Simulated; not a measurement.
# P (R-3m): the volume at zero pressure, part 3 of 3

Aim: the volume at which the pressure of P (R-3m) vanishes. The run doesn't test whether this is the element's stable form.

DFT r²SCAN, scalar-relativistic, plane waves, PAW. Earlier steps stand in the parts before. The runs add the D3(BJ) dispersion term to the functional named.

## 5. Next volume, run 4

The input, input.yaml:

```yaml
crystal:
  lattice:
    - [1.7392378107, 1.0041494183, 2.9954493719]
    - [-1.7392378107, 1.0041494183, 2.9954493719]
    - [0.0, -2.0082988364, 2.995449372]
  atoms:
    - { symbol: P, position: [0.2314601339, 0.2314601339, 0.2314601339] }
    - { symbol: P, position: [0.7685398661, 0.7685398661, 0.7685398661] }
basis:
  ecutwfc: 500
  ecutrho_ratio: 4
kpoints:
  mp_grid: { grid: [16, 16, 16] }
hamiltonian:
  xc: r2scan
  dispersion: d3bj
scf:
  occupations: { method: gaussian, width: 0.05 }
output:
  forces: true
  stress: true
  eigenvalues: true
relax:
  f_tol: 0.04
  max_steps: 40
  cell: { stress_tol: 0.4, fix: [volume] }
```

Launch:

```bash
$ dft run input.yaml --threads 1 --pin off --max-ram 2560MiB --backend cpu --events-out ev --progress --plain --runs-dir out
```

Output:

```text
Warning: the engine holds no damping parameters fitted to this dispersion correction and functional, so the run takes those fitted to r2scan beside the three-body term, which d3bj leaves out (hamiltonian.dispersion, under Limitations)
Warning: RAYON_NUM_THREADS=1 ignored (pool sized by the plan → 1); use --threads N
Engine: dft, aarch64-unknown-linux-gnu
Pseudopotentials: kind: paw
Pseudopotential: P, paw, valence charge 5, recommended cutoff 500 eV (meta_gga), P.paw
Functional definition: r2SCAN
  parameter k0 = 0.174
  parameter k1 = 0.065
  parameter a1 = 4.9479
  exchange = r2scan_x(k0 = k0, k1 = k1, a1 = a1)
  correlation = r2scan_c
Crystal: 2 atoms, lattice volume = 31.388 Å³
Basis set: ecut = 500 eV, 809 PW (Γ), exchange–correlation on 108×108×108 points (64 copies of the dense FFT grid, shifted against one another)
Bands: 9, of which v1, the nominal top of the filled ones, is band 5 counted from 1 (4 counted from 0)
Symmetry: 12 space group operations
Space group: R-3m (ITA 166), of the structure as read, at distance tolerance 3.2e-5 Å
k-points: 417 of 4096
Non-local potential: P, projectors of the file, l = 0: 2, l = 1: 2, l = 2: 2
PAW form: soft (Blöchl's): semilocal exchange-correlation on the pseudo side does not see the compensation charge
PAW frozen core: P, regenerated for the run's functional (the file was generated under x = pbe(κ = 0.804, μ = 0.2195149727645171), c = pbe(β = 0.06672455060314922))
PAW one-centre angular grid: P, 302 points (default); XC on 160 Gauss nodes
Initial density: superposition of atomic densities (neutral atoms: chi_scale 0, normalization atom), corrected by the library's trained network
Initial wavefunctions: pseudopotential atomic-orbital guess
Functional: x = r2scan, c = r2scan; τ floored in thin density (d = 2e-4 eV/Å³)
SCF iter   1: F=—  HF=-1518.533436 eV  |F-HF|=—  |Δ(HF+E_count)|=         —  Δρ=5.78e-3  dr2=7.42e-3  dr2_τ=1.06e-2  ethr=1.77e-3  ⟨swp⟩=6.6  Hψ=33439  notcnv=0
preconditioner: auto → none  [metal: Δε(μ)=0.018 eV  Ē_g=11.638 eV  σ=0.050 eV  W_gap=0.19  n_scr=8 (ndim 8)  ℏωp=21.0 eV  f_vac=0.000  D(μ)=0.35/eV (n_scr^D=0)  sad-step TF]
SCF iter   2: F=—  HF=-1518.568047 eV  |F-HF|=—  |Δ(HF+E_count)|=   3.46e-2  Δρ=4.04e-3  dr2=3.60e-3  dr2_τ=5.41e-5  ethr=7.42e-5  ⟨swp⟩=2.5  Hψ=11139  notcnv=0  defer=4
SCF iter   3: F=—  HF=-1518.568603 eV  |F-HF|=—  |Δ(HF+E_count)|=   5.56e-4  Δρ=6.11e-4  dr2=1.39e-4  dr2_τ=7.31e-6  ethr=3.60e-5  ⟨swp⟩=2.9  Hψ=6246  notcnv=0  defer=4
SCF iter   4: F=—  HF=-1518.568612 eV  |F-HF|=—  |Δ(HF+E_count)|=   8.37e-6  Δρ=3.53e-4  dr2=2.78e-5  dr2_τ=2.41e-6  ethr=1.39e-6  ⟨swp⟩=2.2  Hψ=5711  notcnv=0  defer=4
SCF iter   5: F=—  HF=-1518.568626 eV  |F-HF|=—  |Δ(HF+E_count)|=   1.38e-5  Δρ=1.01e-4  dr2=2.62e-6  dr2_τ=4.85e-8  ethr=2.78e-7  ⟨swp⟩=2.0  Hψ=5798  notcnv=0  defer=4
SCF iter   6: F=—  HF=-1518.568627 eV  |F-HF|=—  |Δ(HF+E_count)|=   1.03e-6  Δρ=3.38e-5  dr2=2.99e-7  dr2_τ=4.68e-9  ethr=2.62e-8  ⟨swp⟩=1.7  Hψ=4539  notcnv=0  defer=4
SCF iter   7: F=-1518.568627 eV  HF=-1518.568627 eV  |F-HF|=4.04e-9  |Δ(HF+E_count)|=   1.40e-7  Δρ=5.70e-6  dr2=8.52e-9  dr2_τ=1.54e-10  ethr=1.00e-9  ⟨swp⟩=6.5  Hψ=20278  notcnv=0
SCF 1 converged in 7 iterations: F = -1518.568627 eV  dr2 = 8.52e-9
relax step   1: F+E_penalty+E_count = -1518.56862669 eV  Δ(F+E_penalty+E_count) = +0.000e0 eV  max|allowed force component| = 2.718e-1 eV/Å  Δτ_max = 0.0000 Å  P = -2.655 GPa  Ω = 31.388 Å³  fix = [volume]  reactions: volume -2.655 GPa  (7 SCF iters, dr2 threshold 1.00e-7 eV, accepted)
Initial density: handed on by an earlier stage of this run
Initial wavefunctions: those handed on with the density
iter 1 solved again at ethr=2.73e-6 eV; its pass at ethr=3.10e-3 eV (dr2=2.73e-4 eV) is discarded
SCF iter   1: F=—  HF=-1518.573631 eV  |F-HF|=—  |Δ(HF+E_count)|=         —  Δρ=1.12e-3  dr2=2.63e-4  dr2_τ=2.29e-4  ethr=2.73e-6  ⟨swp⟩=2.7  Hψ=36313  notcnv=0
preconditioner: auto → none  [metal: Δε(μ)=0.036 eV  Ē_g=11.633 eV  σ=0.050 eV  W_gap=0.39  n_scr=8 (ndim 8)  ℏωp=21.0 eV  f_vac=0.000  D(μ)=0.23/eV (n_scr^D=0)]
SCF iter   2: F=—  HF=-1518.573865 eV  |F-HF|=—  |Δ(HF+E_count)|=   2.34e-4  Δρ=5.50e-4  dr2=5.51e-5  dr2_τ=7.95e-7  ethr=2.63e-6  ⟨swp⟩=2.7  Hψ=5924  notcnv=0
SCF iter   3: F=—  HF=-1518.573873 eV  |F-HF|=—  |Δ(HF+E_count)|=   8.14e-6  Δρ=4.36e-5  dr2=2.99e-7  dr2_τ=1.99e-8  ethr=5.51e-7  ⟨swp⟩=2.0  Hψ=5839  notcnv=0
SCF iter   4: F=-1518.573874 eV  HF=-1518.573874 eV  |F-HF|=1.53e-8  |Δ(HF+E_count)|=   4.92e-7  Δρ=8.26e-6  dr2=1.23e-8  dr2_τ=1.94e-10  ethr=2.00e-9  ⟨swp⟩=7.6  Hψ=22206  notcnv=0
SCF 2 converged in 4 iterations: F = -1518.573874 eV  dr2 = 1.23e-8
relax step   2: F+E_penalty+E_count = -1518.57387371 eV  Δ(F+E_penalty+E_count) = -5.247e-3 eV  max|allowed force component| = 1.801e-1 eV/Å  Δτ_max = 0.0082 Å  P = -1.893 GPa  Ω = 31.388 Å³  energy of the carried Pulay correction = +1.340e-18 eV  fix = [volume]  reactions: volume -1.893 GPa  (4 SCF iters, dr2 threshold 2.00e-7 eV, accepted)
iter 1 solved again at ethr=7.64e-6 eV; its pass at ethr=3.10e-3 eV (dr2=7.64e-4 eV) is discarded
SCF iter   1: F=—  HF=-1518.575434 eV  |F-HF|=—  |Δ(HF+E_count)|=         —  Δρ=1.79e-3  dr2=7.22e-4  dr2_τ=6.21e-4  ethr=7.64e-6  ⟨swp⟩=3.0  Hψ=36553  notcnv=0
preconditioner: auto → none  [metal: Δε(μ)=0.020 eV  Ē_g=11.665 eV  σ=0.050 eV  W_gap=0.22  n_scr=8 (ndim 8)  ℏωp=21.0 eV  f_vac=0.000  D(μ)=0.22/eV (n_scr^D=0)]
SCF iter   2: F=—  HF=-1518.575977 eV  |F-HF|=—  |Δ(HF+E_count)|=   5.43e-4  Δρ=8.32e-4  dr2=1.25e-4  dr2_τ=2.05e-6  ethr=7.22e-6  ⟨swp⟩=2.7  Hψ=5879  notcnv=0
SCF iter   3: F=—  HF=-1518.575994 eV  |F-HF|=—  |Δ(HF+E_count)|=   1.70e-5  Δρ=1.09e-4  dr2=1.67e-6  dr2_τ=7.18e-8  ethr=1.25e-6  ⟨swp⟩=2.0  Hψ=5806  notcnv=0
SCF iter   4: F=-1518.575995 eV  HF=-1518.575995 eV  |F-HF|=2.89e-8  |Δ(HF+E_count)|=   1.14e-6  Δρ=1.45e-5  dr2=3.21e-8  dr2_τ=7.66e-10  ethr=2.00e-9  ⟨swp⟩=8.0  Hψ=22826  notcnv=0
SCF 3 converged in 4 iterations: F = -1518.575995 eV  dr2 = 3.21e-8
relax step   3: F+E_penalty+E_count = -1518.57599530 eV  Δ(F+E_penalty+E_count) = -2.122e-3 eV  max|allowed force component| = 7.680e-2 eV/Å  Δτ_max = 0.0155 Å  P = -0.694 GPa  Ω = 31.388 Å³  energy of the carried Pulay correction = +1.340e-18 eV  fix = [volume]  reactions: volume -0.694 GPa  (4 SCF iters, dr2 threshold 2.00e-7 eV, accepted)
iter 1 solved again at ethr=5.21e-7 eV; its pass at ethr=3.10e-3 eV (dr2=5.21e-5 eV) is discarded
SCF iter   1: F=—  HF=-1518.576316 eV  |F-HF|=—  |Δ(HF+E_count)|=         —  Δρ=4.28e-4  dr2=5.00e-5  dr2_τ=2.78e-5  ethr=5.21e-7  ⟨swp⟩=3.4  Hψ=34318  notcnv=0
preconditioner: auto → none  [metal: Δε(μ)=0.032 eV  Ē_g=11.658 eV  σ=0.050 eV  W_gap=0.35  n_scr=8 (ndim 8)  ℏωp=21.0 eV  f_vac=0.000  D(μ)=0.25/eV (n_scr^D=0)]
SCF iter   2: F=—  HF=-1518.576339 eV  |F-HF|=—  |Δ(HF+E_count)|=   2.26e-5  Δρ=1.82e-4  dr2=5.83e-6  dr2_τ=1.12e-7  ethr=5.00e-7  ⟨swp⟩=2.6  Hψ=5704  notcnv=0
SCF iter   3: F=—  HF=-1518.576341 eV  |F-HF|=—  |Δ(HF+E_count)|=   2.11e-6  Δρ=4.45e-5  dr2=2.61e-7  dr2_τ=6.51e-9  ethr=5.83e-8  ⟨swp⟩=2.2  Hψ=5853  notcnv=0
SCF iter   4: F=-1518.576341 eV  HF=-1518.576341 eV  |F-HF|=2.70e-9  |Δ(HF+E_count)|=   2.14e-7  Δρ=3.90e-6  dr2=2.20e-9  dr2_τ=4.40e-11  ethr=2.00e-9  ⟨swp⟩=7.6  Hψ=21533  notcnv=0
SCF 4 converged in 4 iterations: F = -1518.576341 eV  dr2 = 2.20e-9
relax step   4: F+E_penalty+E_count = -1518.57634098 eV  Δ(F+E_penalty+E_count) = -3.457e-4 eV  max|allowed force component| = 4.153e-3 eV/Å  Δτ_max = 0.0039 Å  P = -0.910 GPa  Ω = 31.388 Å³  energy of the carried Pulay correction = +1.340e-18 eV  fix = [volume]  reactions: volume -0.910 GPa  (4 SCF iters, dr2 threshold 2.00e-7 eV, accepted)
Initial wavefunctions: pseudopotential atomic-orbital guess (no wavefunctions were taken with the density)
iter 1 solved again at ethr=1.48e-7 eV; its pass at ethr=3.10e-3 eV (dr2=1.48e-5 eV) is discarded
SCF iter   1: F=—  HF=-1518.576336 eV  |F-HF|=—  |Δ(HF+E_count)|=         —  Δρ=1.10e-5  dr2=4.61e-9  dr2_τ=1.04e-8  ethr=1.48e-7  ⟨swp⟩=3.9  Hψ=46029  notcnv=0
eigensolver tolerance schedule: the retry pair's looser diagonalisation over-reported the residual by 3199.88 of it (diagonalisation noise at 0.18 of the residual, at the tolerance the schedule requests for it); recorded, not acted on — ethr = c·dr2/N_el stays at c = 1.0e-1
preconditioner: auto → none  [metal: Δε(μ)=0.031 eV  Ē_g=11.657 eV  σ=0.050 eV  W_gap=0.34  n_scr=8 (ndim 8)  ℏωp=21.0 eV  f_vac=0.000  D(μ)=0.25/eV (n_scr^D=0)]
SCF iter   2: F=—  HF=-1518.576336 eV  |F-HF|=—  |Δ(HF+E_count)|=   5.93e-8  Δρ=5.66e-6  dr2=1.24e-9  dr2_τ=1.48e-9  ethr=1.28e-11  ⟨swp⟩=6.2  Hψ=24703  notcnv=0
SCF iter   3: F=-1518.576336 eV  HF=-1518.576336 eV  |F-HF|=9.32e-12  |Δ(HF+E_count)|=   1.64e-8  Δρ=3.54e-7  dr2=2.75e-11  dr2_τ=2.24e-12  ethr=1.24e-11  ⟨swp⟩=5.1  Hψ=13078  notcnv=0
SCF 5 converged in 3 iterations: F = -1518.576336 eV  dr2 = 2.75e-11
relax step   5: F+E_penalty+E_count = -1518.57633634 eV  Δ(F+E_penalty+E_count) = +4.636e-6 eV  max|allowed force component| = 4.153e-3 eV/Å  Δτ_max = 0.0000 Å  P = -0.910 GPa  Ω = 31.388 Å³  fix = [volume]  reactions: volume -0.910 GPa  stress off target by 4.68e-2 GPa on what of the cell is left free  SCF on the basis re-selected at this cell (its energy is not comparable with the rows above)  (3 SCF iters)
basis re-selected at this cell: Δ(F+E_penalty+E_count) = +4.636e-6 eV, ΔP = +0.000 GPa vs the last step (what re-selecting the basis moved, of the pressure what is left beyond the Pulay correction that the steps carried, after the strain that the cell walked since its last selection, with what the two solves' SCF thresholds leave and, on support functions, any second-order correction that the steps lacked; it is no measure of the basis error at this ecutwfc). This SCF's stress stands 4.68e-2 GPa from its target on what of the cell is left free (relax.cell.stress_tol is 4.00e-1 GPa) and its largest allowed force component is 4.15e-3 eV/Å (relax.f_tol is 4.00e-2 eV/Å): within both
SCF converged after 3 iterations
Free energy (F): -1518.576336 eV
Harris-Foulkes:  -1518.576336 eV  (|F-HF|=9.32e-12)
Internal energy: -1518.576025 eV  (E = F + TS)
E sigma→0 (E₀):  -1518.576180 eV
Entropy (-TS):   -0.000312 eV (-0.156 meV/atom)
Fermi energy:    10.709673 eV
--- Per-component energies (eV) ---
  E_band       = 29.456101
  E_kinetic    = 141.538870
  E_local      = -68.053381  (includes V_loc(G=0)·N_el)
  E_nonlocal   = 66.081965
  E_hartree    = 15.437218
  E_xc         = -117.400886
  E_vxc        = -131.486413  (∫ρ·V_xc dr)
  E_paw        = -1151.398897  (= ΣΔE_a)
  E_vpaw       = -15.593802  (= ΣTr[D̂ρ^β])
  E_aug_tail   = 0.000001  (compensation charges beyond the density's cutoff)
  E_vtau       = 6.094409  (kinetic-family band-sum trace: ∫τ·v_τ [+ j·A + Jᵃ·Aᵃ] dr)
  E_ewald      = -404.178543
  E_disp       = -0.420687  (pairwise vdW)
  E_core_change = -0.181684  (= ΣΔE_core)
  E_smearing   = -0.000312  (= −TS)
  E_closure    = 0.000000  (closes the sum)
  Σ components = -1518.576336   (vs F -1518.576336, Δ=0.00e0)
--- Forces (eV/Å), atoms counted from 1 ---
  atom   1  P      0.00000000    -0.00000000    -0.00415274
  atom   2  P      0.00000000     0.00000000     0.00415274
  max |Σ_I F_I| component: 1.85e-17 eV/Å
--- Stress (GPa, compression-positive) ---
       -0.886263      -0.000000       0.000000
        0.000000      -0.886263      -0.000000
        0.000000      -0.000000      -0.956487
  P = ⅓ Tr σ = -0.9097 GPa (-9.097 kbar)
--- Band table (eV; the first three rows and the last of 417) ---
  k-point 0: bands = ["-6.9287", "7.3724", "7.4390", "7.4390", "7.4622", "12.3294", "13.5981", "13.5981", "16.5480"]
  k-point 1: bands = ["-6.8613", "6.3171", "7.3488", "7.3943", "8.3139", "12.5068", "13.5728", "13.5884", "16.1201"]
  k-point 2: bands = ["-6.6596", "5.0213", "7.2642", "7.2757", "8.9168", "12.7162", "13.3373", "13.6213", "15.4046"]
  k-point 416: bands = ["-4.5607", "-1.0910", "7.5730", "7.5730", "10.1788", "10.1788", "10.9360", "13.0660", "20.4384"]
--- Relaxed structure (4 steps of the walk, 4 accepted, 1 SCFs on fresh bases) ---
  F+E_penalty+E_count = -1518.57633634 eV   max|allowed force component| = 4.153e-3 eV/Å   (the final SCF, on the basis selected at the relaxed cell)
  cell:  # Å, volume = 31.3885 Å³
    - [1.7268983323493563, 0.9970252171292591, 3.0384100237220872]
    - [-1.7268983323493563, 0.9970252171292591, 3.0384100237220872]
    - [-6.511816169380321e-34, -1.9940504340057912, 3.0384100238050173]
  atoms:
    - { symbol: P, position: [0.22925710037095032, 0.22925710037095032, 0.22925710037095032] }
    - { symbol: P, position: [0.7707428996290497, 0.7707428996290497, 0.7707428996290497] }
```

Run time: 89 s. Hardware: 1 thread of Arm Neoverse V2, shared host; peak memory 0.59 GiB.

Step by step:

| step | energy from step 1 (meV/atom) | largest force component (eV/Å) | pressure (GPa) | volume (Å³/atom) |
| --- | --- | --- | --- | --- |
| 1 | 0.0 | 0.272 | -2.66 | 15.694 |
| 2 | -2.6 | 0.180 | -1.89 | 15.694 |
| 3 | -3.7 | 0.077 | -0.69 | 15.694 |
| 4 | -3.9 | 0.004 | -0.91 | 15.694 |
| 5 | -3.9 | 0.004 | -0.91 | 15.694 |

Step 1 is the start. Step 5 repeats the geometry before it on a plane-wave basis chosen anew for the final cell, which leaves the energy as it was. The run keeps the 12 symmetry operations that it found, so it can't reach a distortion that breaks them.

This gives: volume 15.694 Å³/atom, pressure -0.91 GPa, a metal on this mesh.

## 6. Next volume, run 5

The input, input.yaml:

```yaml
crystal:
  lattice:
    - [1.7178917491, 0.9918252638, 3.0225632929]
    - [-1.7178917491, 0.9918252638, 3.0225632929]
    - [0.0, -1.9836505274, 3.022563293]
  atoms:
    - { symbol: P, position: [0.2292571004, 0.2292571004, 0.2292571004] }
    - { symbol: P, position: [0.7707428996, 0.7707428996, 0.7707428996] }
basis:
  ecutwfc: 500
  ecutrho_ratio: 4
kpoints:
  mp_grid: { grid: [16, 16, 16] }
hamiltonian:
  xc: r2scan
  dispersion: d3bj
scf:
  occupations: { method: gaussian, width: 0.05 }
output:
  forces: true
  stress: true
  eigenvalues: true
relax:
  f_tol: 0.01
  max_steps: 40
  cell: { stress_tol: 0.1, fix: [volume] }
```

Launch:

```bash
$ dft run input.yaml --threads 1 --pin off --max-ram 2560MiB --backend cpu --events-out ev --progress --plain --runs-dir out
```

Output (excerpt; [...] marks lines left out):

```text
Warning: the engine holds no damping parameters fitted to this dispersion correction and functional, so the run takes those fitted to r2scan beside the three-body term, which d3bj leaves out (hamiltonian.dispersion, under Limitations)
Warning: RAYON_NUM_THREADS=1 ignored (pool sized by the plan → 1); use --threads N
[...]
Pseudopotentials: kind: paw
Pseudopotential: P, paw, valence charge 5, recommended cutoff 500 eV (meta_gga), P.paw
Functional definition: r2SCAN
[...]
Crystal: 2 atoms, lattice volume = 30.900 Å³
[...]
--- Relaxed structure (3 steps of the walk, 3 accepted, 1 SCFs on fresh bases) ---
  F+E_penalty+E_count = -1518.57760041 eV   max|allowed force component| = 8.981e-3 eV/Å   (the final SCF, on the basis selected at the relaxed cell)
  cell:  # Å, volume = 30.8999 Å³
    - [1.721893478554493, 0.9941356634430316, 3.008530571702906]
    - [-1.721893478554493, 0.9941356634430316, 3.008530571702906]
    - [1.3896313756592781e-34, -1.9882713266348608, 3.0085305717859123]
  atoms:
    - { symbol: P, position: [0.23005378717776326, 0.23005378717776326, 0.23005378717776323] }
    - { symbol: P, position: [0.7699462128222366, 0.7699462128222366, 0.7699462128222366] }
```

It took 70 s on 1 thread of Arm Neoverse V2, shared host; peak memory 0.58 GiB.

Step by step:

| step | energy from step 1 (meV/atom) | largest force component (eV/Å) | pressure (GPa) | volume (Å³/atom) |
| --- | --- | --- | --- | --- |
| 1 | 0.0 | 0.102 | 0.75 | 15.450 |
| 2 | -0.4 | 0.064 | 0.45 | 15.450 |
| 3 | -0.5 | 0.009 | 0.08 | 15.450 |
| 4 | -0.5 | 0.009 | 0.08 | 15.450 |

Step 1 is the start. Step 4 repeats the geometry before it on a plane-wave basis chosen anew for the final cell, which leaves the energy as it was. The run keeps the 12 symmetry operations that it found, so it can't reach a distortion that breaks them.

In short: volume 15.450 Å³/atom, pressure 0.08 GPa, a metal on this mesh.

## 7. The runs together

| run | functional | volume (Å³/atom) | pressure (GPa) | energy from the first of its functional (meV/atom) | k mesh |
| --- | --- | --- | --- | --- | --- |
| 1 | PBE | 14.818 | -0.09 | 0.0 | 8×8×8 |
| 2 | r2SCAN | 14.818 | 2.37 | 0.0 | 16×16×16 |
| 3 | r2SCAN | 15.052 | 1.66 | -2.7 | 16×16×16 |
| 4 | r2SCAN | 15.694 | -0.91 | -4.3 | 16×16×16 |
| 5 | r2SCAN | 15.450 | 0.08 | -4.9 | 16×16×16 |

The functional changes along the chain: a cheaper one finds the volume first.

## 8. Results

This closing draws on all 3 parts. Changes of volume or cell count from the first structure of part 1.

```
         quantity                                                                       value
           volume                                                              15.450 Å³/atom
         pressure                                                                    0.08 GPa
conventional cell  a = 3.444 Å, b = 3.444 Å, c = 9.026 Å, α = 90.00°, β = 90.00°, γ = 120.00°
  gap on the mesh                                                                none (metal)
```

**Reading.** The volume went from 16.14 to 15.45 Å³/atom (-4.3 %), where 0.08 GPa is left.
